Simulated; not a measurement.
# Nudged elastic band run: Zn8NO6, charge +1

Input:

```yaml
crystal:
  lattice:
    - [-3.237351, -5.607256, 0.0]
    - [4.856027, -2.803628, 0.0]
    - [0.0, 0.0, 5.222061]
  atoms:
    - { symbol: Zn, position: [0.49751524, 0.65277765, 0.51161967] }
    - { symbol: Zn, position: [0.51856228, 0.33747378, -0.00376018] }
    - { symbol: O, position: [0.50051676, 0.66861304, 0.88226934] }
    - { symbol: O, position: [0.49279362, 0.33244437, 0.37190807] }
    - { symbol: Zn, position: [0.2919447, 0.13763038, 0.52919029] }
    - { symbol: Zn, position: [0.25959521, 0.83481746, 0.01003252] }
    - { symbol: O, position: [0.25838256, 0.17022783, 0.88873831] }
    - { symbol: O, position: [0.24805326, 0.83025578, 0.38548334] }
    - { symbol: Zn, position: [-0.00802819, 0.73790387, 0.53257049] }
    - { symbol: Zn, position: [-0.00086492, 0.33224618, -0.08073126] }
    - { symbol: O, position: [0.01089638, 0.67047825, 0.8888319] }
    - { symbol: Zn, position: [0.71383199, 0.14129265, 0.51798776] }
    - { symbol: Zn, position: [0.7501297, 0.83806681, -0.00240662] }
    - { symbol: "N", position: [0.75677881, 0.16283469, 0.8745233] }
    - { symbol: O, position: [0.74197959, 0.82138658, 0.37403287] }
total_charge: 1
basis:
  ecutwfc: 500.0
kpoints:
  mp_grid: { grid: [2, 2, 2] }
hamiltonian:
  xc: r2scan
  pseudopotentials: { kind: paw, paw: { folder: soft_1 } }
scf:
  occupations: { method: fermi_dirac, width: 0.05 }
  lower_state_search: "off"
neb:
  images: 5
  f_tol: 0.05
  initial_path: linear
  max_iterations: 25
  final_atoms:
    - { symbol: Zn, position: [0.49293931, 0.66609435, 0.50948362] }
    - { symbol: Zn, position: [0.45955653, 0.36268184, 0.0294765] }
    - { symbol: O, position: [0.50391989, 0.6695273, 0.88499861] }
    - { symbol: O, position: [0.49373551, 0.33016899, 0.38888909] }
    - { symbol: Zn, position: [0.23304274, 0.16256369, 0.49510167] }
    - { symbol: Zn, position: [0.25449987, 0.84715546, 0.01060848] }
    - { symbol: O, position: [0.25979549, 0.16743958, 0.87061293] }
    - { symbol: O, position: [0.25167968, 0.83134363, 0.38132413] }
    - { symbol: Zn, position: [0.00185253, 0.6612777, 0.49607738] }
    - { symbol: Zn, position: [0.03817302, 0.35880211, 0.01555521] }
    - { symbol: O, position: [0.01027465, 0.67889764, 0.87231622] }
    - { symbol: Zn, position: [0.75319514, 0.16794929, 0.41811122] }
    - { symbol: Zn, position: [0.7602555, 0.76270483, 0.03079452] }
    - { symbol: "N", position: [0.9956458, 0.33696217, 1.37208284] }
    - { symbol: O, position: [0.74143524, 0.82976457, 0.38732968] }
  order_check: true
```

Launched with:

```bash
$ dft run input.yaml --threads 2 --pin off --max-ram 5120MiB --backend cpu --events-out ev --progress --plain --runs-dir out
```

Output, in part (warnings, iteration lines):

```
NEB end point (image 0): max|allowed force component| = 1.271e-2 eV/Å (the criterion of neb.relax_end_points is 1.000e-2)
NEB end point (image 6): max|allowed force component| = 2.114e-2 eV/Å (the criterion of neb.relax_end_points is 1.000e-2)
NEB iter   1: max|band force component| = 2.854e1 eV/Å  barrier→ = 8.1424 eV  barrier← = 8.1421 eV  Δτ_max = 0.1926 Å  (104 SCF iters)
NEB iter   2: max|band force component| = 1.007e1 eV/Å  barrier→ = 3.5940 eV  barrier← = 3.5938 eV  Δτ_max = 0.2000 Å  (58 SCF iters)
NEB iter   3: max|band force component| = 5.068e0 eV/Å  barrier→ = 2.2771 eV  barrier← = 2.2769 eV  Δτ_max = 0.1376 Å  (56 SCF iters)
NEB iter   4: max|band force component| = 2.373e0 eV/Å  barrier→ = 1.8633 eV  barrier← = 1.8631 eV  Δτ_max = 0.0754 Å  (54 SCF iters)
NEB iter   5: max|band force component| = 9.401e-1 eV/Å  barrier→ = 1.6985 eV  barrier← = 1.6983 eV  Δτ_max = 0.0412 Å  (51 SCF iters)
NEB iter   6: max|band force component| = 9.018e-1 eV/Å  barrier→ = 1.6566 eV  barrier← = 1.6564 eV  CI = image 3  Δτ_max = 0.2000 Å  (45 SCF iters)
NEB iter   7: max|band force component| = 7.534e-1 eV/Å  barrier→ = 1.8722 eV  barrier← = 1.8719 eV  CI = image 3  Δτ_max = 0.2000 Å  (52 SCF iters)
NEB iter   8: max|band force component| = 9.896e-1 eV/Å  barrier→ = 1.9163 eV  barrier← = 1.9161 eV  CI = image 3  Δτ_max = 0.1021 Å  (51 SCF iters)
NEB iter   9: max|band force component| = 9.599e-1 eV/Å  barrier→ = 1.9213 eV  barrier← = 1.9210 eV  CI = image 3  Δτ_max = 0.0502 Å  (46 SCF iters)
NEB iter  10: max|band force component| = 1.104e-1 eV/Å  barrier→ = 1.9208 eV  barrier← = 1.9206 eV  CI = image 3  Δτ_max = 0.0254 Å  (39 SCF iters)
NEB iter  11: max|band force component| = 4.762e-2 eV/Å  barrier→ = 1.9203 eV  barrier← = 1.9201 eV  CI = image 3  Δτ_max = 0.0177 Å  (36 SCF iters)
NEB iter  12: max|band force component| = 7.457e-2 eV/Å  barrier→ = 1.9189 eV  barrier← = 1.9186 eV  CI = image 3  Δτ_max = 0.0089 Å  (8 SCF iters)
NEB iter  13: max|band force component| = 8.208e-2 eV/Å  barrier→ = 1.9177 eV  barrier← = 1.9174 eV  CI = image 3  Δτ_max = 0.0089 Å  (36 SCF iters)
NEB iter  14: max|band force component| = 9.616e-2 eV/Å  barrier→ = 1.9162 eV  barrier← = 1.9159 eV  CI = image 3  Δτ_max = 0.0089 Å  (34 SCF iters)
NEB iter  15: max|band force component| = 1.110e-1 eV/Å  barrier→ = 1.9144 eV  barrier← = 1.9142 eV  CI = image 3  Δτ_max = 0.0177 Å  (33 SCF iters)
NEB iter  16: max|band force component| = 1.396e-1 eV/Å  barrier→ = 1.9103 eV  barrier← = 1.9100 eV  CI = image 3  Δτ_max = 0.0355 Å  (35 SCF iters)
NEB iter  17: max|band force component| = 1.923e-1 eV/Å  barrier→ = 1.8991 eV  barrier← = 1.8989 eV  CI = image 3  Δτ_max = 0.0711 Å  (38 SCF iters)
NEB iter  18: max|band force component| = 2.654e-1 eV/Å  barrier→ = 1.8675 eV  barrier← = 1.8672 eV  CI = image 3  Δτ_max = 0.1429 Å  (42 SCF iters)
NEB iter  19: max|band force component| = 2.378e-1 eV/Å  barrier→ = 1.7891 eV  barrier← = 1.7889 eV  CI = image 3  Δτ_max = 0.1478 Å  (49 SCF iters)
NEB iter  20: max|band force component| = 2.637e-1 eV/Å  barrier→ = 1.7526 eV  barrier← = 1.7524 eV  CI = image 3  Δτ_max = 0.0716 Å  (52 SCF iters)
NEB iter  21: max|band force component| = 3.612e-1 eV/Å  barrier→ = 1.7484 eV  barrier← = 1.7482 eV  CI = image 3  Δτ_max = 0.0729 Å  (47 SCF iters)
NEB iter  22: max|band force component| = 2.966e-1 eV/Å  barrier→ = 1.7426 eV  barrier← = 1.7423 eV  CI = image 3  Δτ_max = 0.1407 Å  (48 SCF iters)
NEB iter  23: max|band force component| = 5.318e-1 eV/Å  barrier→ = 1.7409 eV  barrier← = 1.7406 eV  CI = image 3  Δτ_max = 0.1417 Å  (49 SCF iters)
NEB iter  24: max|band force component| = 4.248e-1 eV/Å  barrier→ = 1.7402 eV  barrier← = 1.7399 eV  CI = image 3  Δτ_max = 0.1357 Å  (47 SCF iters)
NEB iter  25: max|band force component| = 6.411e-1 eV/Å  barrier→ = 1.7398 eV  barrier← = 1.7396 eV  CI = image 3  Δτ_max = 0.1441 Å  (48 SCF iters)
Error: NEB band did not converge after 25 iterations: max|band force component| = 6.41e-1 eV/Å (threshold 5.0e-2), which iteration 11 met ahead of a move of the climbing image (`neb.f_tol`); raise `neb.max_iterations` in a new run, which can start from the last band evaluated (`neb.initial_path`, …
```

It did not converge within its limit. The band force fell under the threshold earlier too, but the program's further tests of the path sent the band on. The band didn't meet its force threshold, so its energies are provisional: the largest band force was still 0.64 eV/Å, and over the last iterations the top stayed at 1.74 eV. Neighbouring images lie up to 1.7 Å apart, so the band is torn or far too coarse. Limits of this set-up: coarse k mesh, no spin, though dangling bonds at a vacancy may carry it, a small cell, in which the defect meets its images, charged cell in a uniform background, uncorrected.

Final band (atoms are numbered from 1 in the order of the input):

```json
{"image": "0", "path coordinate (Å)": "0.00", "energy (eV)": "0.00", "Zn2–N14 (Å)": "1.93", "Zn13–N14 (Å)": "1.93", "Zn5–N14 (Å)": "3.51"}
{"image": "1", "path coordinate (Å)": "1.70", "energy (eV)": "1.26", "Zn2–N14 (Å)": "1.99", "Zn13–N14 (Å)": "1.94", "Zn5–N14 (Å)": "2.73"}
{"image": "2", "path coordinate (Å)": "3.25", "energy (eV)": "0.62", "Zn2–N14 (Å)": "1.92", "Zn13–N14 (Å)": "1.92", "Zn5–N14 (Å)": "3.86"}
{"image": "3", "path coordinate (Å)": "4.80", "energy (eV)": "1.74", "Zn2–N14 (Å)": "1.97", "Zn13–N14 (Å)": "2.88", "Zn5–N14 (Å)": "3.55"}
{"image": "4", "path coordinate (Å)": "5.65", "energy (eV)": "1.12", "Zn2–N14 (Å)": "2.28", "Zn13–N14 (Å)": "2.15", "Zn5–N14 (Å)": "3.51"}
{"image": "5", "path coordinate (Å)": "6.50", "energy (eV)": "0.79", "Zn2–N14 (Å)": "3.11", "Zn13–N14 (Å)": "2.64", "Zn5–N14 (Å)": "2.48"}
{"image": "6", "path coordinate (Å)": "7.35", "energy (eV)": "0.00", "Zn2–N14 (Å)": "3.50", "Zn13–N14 (Å)": "3.35", "Zn5–N14 (Å)": "1.93"}
```

Time of the run: 33 min on 2 threads of Arm Neoverse V2, on a shared host, peak memory 1.7 GiB.
